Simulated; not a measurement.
# LaNi2As2 (I4/mmm): relaxation of cell and ions from a Python script

What cell does LaNi2As2 (I4/mmm) relax to? The task is a relaxation of cell and ions, for LaNi2As2 (I4/mmm).

All numbers are computed with the Python package of the program. Level of theory: DFT PBEsol, plane waves, PAW.

**What was measured.**

From “Conventional type-II superconductivity in locally non-centrosymmetric LaRh2As2 single crystals”, 2022, arxiv:2204.07740, for a bulk crystal of LaNi2As2: lattice constant c 9.93 Å.

The runs below are set against these values where they give the same quantity.

### 1 The structure

Symmetry: I4/mmm, No. 139, tetragonal system. Conventional cell: a = 4.111 Å, b = 4.111 Å, c = 10.036 Å, α = 90.00°, β = 90.00°, γ = 90.00°. La (site symmetry 4/mmm) has 10 As at 3.22 to 3.63 Å and 8 Ni at 3.24 Å as nearest neighbours. Around Ni (site symmetry -4m2) lie 4 As at 2.34 Å. As (site symmetry 4mm) is surrounded by 4 Ni at 2.34 Å and 1 As at 2.77 Å and 4 La at 3.22 Å.

No structure file is read: the coordinates are typed or built in the script.

### 2 The script

The input, run_vcrelax.py:

```python
'''Variable-cell relaxation of LaNi2As2.'''

import dft as az
from ase import Atoms
from ase.data import atomic_numbers
from ase.neighborlist import neighbor_list
import matplotlib.pyplot as plt
import numpy as np
import spglib

def edges_and_angles(cell):
    cell = np.asarray(cell)
    a, b, c = np.linalg.norm(cell, axis=1)
    cosines = cell[1] @ cell[2] / (b * c), cell[0] @ cell[2] / (a * c), cell[0] @ cell[1] / (a * b)
    return (a, b, c, *np.degrees(np.arccos(cosines)))

xtal = (
    az.Lattice.from_parameters(4.110675, 4.110675, 10.036422, alpha=90, beta=90, gamma=90)
    .space_group(139, hermann_mauguin='I4/mmm')
    .atom('La', (0.0, 0.0, 0.0))
    .atom('Ni', (0.5, 0.0, 0.25))
    .atom('As', (0.5, 0.5, 0.138161))
    .primitive()
    .moments(Ni=2.0)
)

# every cell quantity that the symmetry leaves free
calculation = xtal.calculation()
calculation = calculation.functional(az.Functional.PBESOL)
calculation = calculation.basis(510)
calculation = calculation.kpoints(8, 8, 8).occupations('fermi_dirac')
calculation = calculation.spin(az.SpinTreatment.COLLINEAR)
calculation = calculation.relax(cell=True)
steps = []


def follow(event):
    if event['event'] != 'relax_step':
        return
    row = event['data']
    steps.append(row)
    print(f'step {row["step"]:3d}  E = {row["lagrangian_ev"]:.5f} eV  largest force component = {row["allowed_force_max_ev_ang"]:.4f} eV/A  P = {row["pressure_gpa"]:.3f} GPa')


result = calculation.session().plan(threads=1).execute(on_event=follow)
summary = result.report

first, last = steps[0], steps[-1]
symbols = [site.symbol for site in result.lattice.sites]
print(f'energy gained {first["lagrangian_ev"] - last["lagrangian_ev"]:.4f} eV in {len(steps) - 1} steps')
for label, vectors in (('before', first['cell_ang']), ('after', result.lattice.cell_ang)):
    print(label, 'a b c (A) {:.4f} {:.4f} {:.4f}  angles {:.2f} {:.2f} {:.2f}'.format(*edges_and_angles(vectors)), f' V = {abs(np.linalg.det(vectors)):.3f} A^3')
print('final stress xx yy zz (GPa, compression positive):', np.round(np.diag(summary['stress_gpa']), 3) + 0.0)

final = Atoms(symbols, positions=last['positions_ang'], cell=result.lattice.cell_ang, pbc=True)
i, j, d = neighbor_list('ijd', final, 4.5)
print('neighbours within 1.15 times the shortest distance of each atom (A)')
for atom in range(len(final)):
    near = [m for m in np.argsort(d) if i[m] == atom]
    shell = [m for m in near if d[m] < 1.15 * d[near[0]]]
    print(f'{symbols[atom]}{atom} ({len(shell)}):', ', '.join(f'{symbols[j[m]]} {d[m]:.3f}' for m in shell))

print('atom   start x y z (A)              end x y z (A)')
for symbol, a, b in zip(symbols, first['positions_ang'], last['positions_ang']):
    print(f'{symbol:3s}', ' '.join(f'{v:8.4f}' for v in a), '  ', ' '.join(f'{v:8.4f}' for v in b))

fig, (top, bottom) = plt.subplots(2, 1, sharex=True, figsize=(4.5, 4))
top.plot([s['lagrangian_ev'] - last['lagrangian_ev'] for s in steps], 'o-')
top.set_ylabel('E - E(final) (eV)')
bottom.semilogy([max(s['allowed_force_max_ev_ang'], 1e-6) for s in steps], 's-')
bottom.set(xlabel='step', ylabel='largest force (eV/A)')
fig.tight_layout()
fig.savefig('relax.png', dpi=100)

fractions = [site.position_frac for site in result.lattice.sites]
numbers = [atomic_numbers[s] for s in symbols]
for tolerance in (1e-3, 1e-2, 1e-1):
    print(f'space group at {tolerance} A:', spglib.get_spacegroup((result.lattice.cell_ang, fractions, numbers), symprec=tolerance))

for key in ('converged', 'n_iterations', 'n_electrons', 'n_kpoints', 'n_pw', 'n_symmetry_ops', 'free_energy_ev', 'fermi_energy_ev'):
    print(f'{key:18s} {summary[key]}')
```

### 3 What the engine is handed

The engine receives this input:

```yaml
crystal:
  lattice:
    a: 4.110675
    b: 4.110675
    c: 10.036422
    alpha: 90.0
    beta: 90.0
    gamma: 90.0
  space_group: 139
  setting:
    hermann_mauguin: I4/mmm
  atoms:
    - { symbol: La, position: [0.0, 0.0, 0.0] }
    - { symbol: Ni, position: [0.5, 0.0, 0.25] }
    - { symbol: As, position: [0.5, 0.5, 0.138161] }
  reduce_to_primitive: true
basis:
  ecutwfc: 510.0
kpoints:
  mp_grid:
    grid: [8, 8, 8]
hamiltonian:
  xc: pbesol
magnetization:
  spin_polarized: true
  per_species:
    Ni: 2.0
scf:
  occupations:
    method: fermi_dirac
relax:
  cell: {}
```

### 4 The run

Command:

```console
$ python run_vcrelax.py
```

The program printed:

```text
RunWarning: the starting moments were not kept: the SCF closed with an absolute magnetisation of 1.1e-6 μB, where they sum to 4 μB in size (2 sites). That is at most 0.1 of that sum. Measured as dr2_m measures the in/out step, that magnetisation stands 1.0e-13 eV from none, at or under the dr2_threshold of 1.0e-7 eV: it is no larger than a step whose dr2_m would equal this threshold. The system [...]
step   1  E = -27401.69427 eV  largest force component = 0.2875 eV/A  P = -0.778 GPa
step   2  E = -27401.70610 eV  largest force component = 0.0575 eV/A  P = 0.822 GPa
step   3  E = -27401.70736 eV  largest force component = 0.0252 eV/A  P = 0.142 GPa
step   4  E = -27401.70743 eV  largest force component = 0.0001 eV/A  P = 0.002 GPa
step   5  E = -27401.70730 eV  largest force component = 0.0001 eV/A  P = 0.001 GPa
energy gained 0.0130 eV in 4 steps
before a b c (A) 5.7992 5.7992 5.7992  angles 138.48 138.48 60.16  V = 84.796 A^3
after a b c (A) 5.7778 5.7778 5.7778  angles 138.53 138.53 60.10  V = 83.726 A^3
final stress xx yy zz (GPa, compression positive): [ 0.004  0.004 -0.006]
neighbours within 1.15 times the shortest distance of each atom (A)
La0 (18): As 3.192, As 3.192, As 3.192, As 3.192, As 3.192, As 3.192, As 3.192, As 3.192, Ni 3.231, Ni 3.231, Ni 3.231, Ni 3.231, Ni 3.231, Ni 3.231, Ni 3.231, Ni 3.231, As 3.654, As 3.654
Ni1 (4): As 2.348, As 2.348, As 2.348, As 2.348
Ni2 (4): As 2.348, As 2.348, As 2.348, As 2.348
As3 (5): Ni 2.348, Ni 2.348, Ni 2.348, Ni 2.348, As 2.695
As4 (5): Ni 2.348, Ni 2.348, Ni 2.348, Ni 2.348, As 2.695
atom   start x y z (A)              end x y z (A)
La    0.0000   0.0000   0.0000      0.0000  -0.0000  -0.0000
Ni    2.0553   0.0000   2.5091      2.0458   0.0000   2.5006
Ni    0.0000   2.0553   2.5091      0.0000   2.0458   2.5006
As    0.0000   0.0000   6.4049      0.0000   0.0000   6.3486
As    0.0000   0.0000   3.6316      0.0000   0.0000   3.6538
space group at 0.001 A: I4/mmm (139)
space group at 0.01 A: I4/mmm (139)
space group at 0.1 A: I4/mmm (139)
converged          True
n_iterations       10
n_electrons        77.0
n_kpoints          59
n_pw               2187
n_symmetry_ops     16
free_energy_ev     -27401.70730155249
fermi_energy_ev    15.576240868021126
```

(Warnings from the package without file and line, shortened, repeats left out.)

Wall time 4 min (1 thread of Arm Neoverse V1, shared host); peak memory 0.94 GiB.

### 5 Size and end state of the run

From the engine's report, whether the script printed it or not:

| item | value |
| --- | --- |
| SCF cycles in all | 50 |
| k-points solved | 59 |
| plane waves | 2187 |
| bands | 49 |
| valence electrons | 77 |
| free energy (eV) | -27401.70730 |
| Fermi level (eV) | 15.576 |
| pressure (GPa; positive when compressed) | 0.00 |

### 6 How the relaxation went

Step by step:

```
step  E - E(step 1) (eV/cell)  largest force component (eV/Å)  pressure (GPa)  volume (Å³)
   1                   0.0000                          0.2875           -0.78        84.80
   2                  -0.0118                          0.0575            0.82        83.22
   3                  -0.0131                          0.0252            0.14        83.66
   4                  -0.0132                          0.0001            0.00        83.73
   5                  -0.0130                          0.0001            0.00        83.73
```

Step 1 is the start. Step 5 repeats the geometry before it on a plane-wave basis chosen anew for that cell, so its energy need not be comparable with the rows above.

Lengths and angles in the start's conventional setting:

|  | before | after | change |
| --- | --- | --- | --- |
| a (Å) | 4.111 | 4.092 | -0.5 % |
| b (Å) | 4.111 | 4.092 | -0.5 % |
| c (Å) | 10.036 | 10.002 | -0.3 % |
| volume (Å³/atom) | 16.96 | 16.75 | -1.3 % |
| shortest distance (Å) | 2.342 | 2.348 | +0.3 % |
| space group (0.01 Å) | I4/mmm | I4/mmm | same |

The run keeps the 16 symmetry operations of the start, so it could not have lowered the symmetry.

### 7 Outcome

| quantity | value |
| --- | --- |
| free energy | -27401.7073 eV (-5480.3415 eV/atom) |
| moment, net / absolute | 0.00 / 0.00 μB per cell |
| moves of the relaxation | 3 |
| energy gained (ahead of the last change of basis) | 2.6 meV/atom |
| last largest force component | 0.0001 eV/Å |
| relaxed conventional cell | a = 4.092 Å, b = 4.092 Å, c = 10.002 Å, α = 90.00°, β = 90.00°, γ = 90.00° |
| space group at the end | I4/mmm |

What this shows: A measured lattice constant c of LaNi2As2 is 9.93 Å (quoted in “Conventional type-II superconductivity in locally non-centrosymmetric LaRh2As2 single crystals”, 2022, arxiv:2204.07740); the calculated 10.002 Å misses it by +0.7 %. That is the cell relaxed with PBEsol, without thermal expansion or zero-point motion. Over 3 moves the cell shrank by 1.3 % in volume, and the space group stayed I4/mmm. The starting moments died away: the state reached is non-magnetic. Caveats:
- The SCF left the order of moments it started from; the moments printed are the state reached.
- The zero of the levels is a convention of the potentials, so an absolute Fermi energy is no work function.
- Energies along a relaxation are free energies. Rows at an unchanged volume are solved on a plane-wave basis chosen afresh for that cell, so the energy jumps there and such rows are no steps of the walk.
- The structure comes from a database of computed cells and needn't be a stable or known phase. The starting moments were not kept in at least one run, so it stands on a weaker or other magnetic state than the one typed.
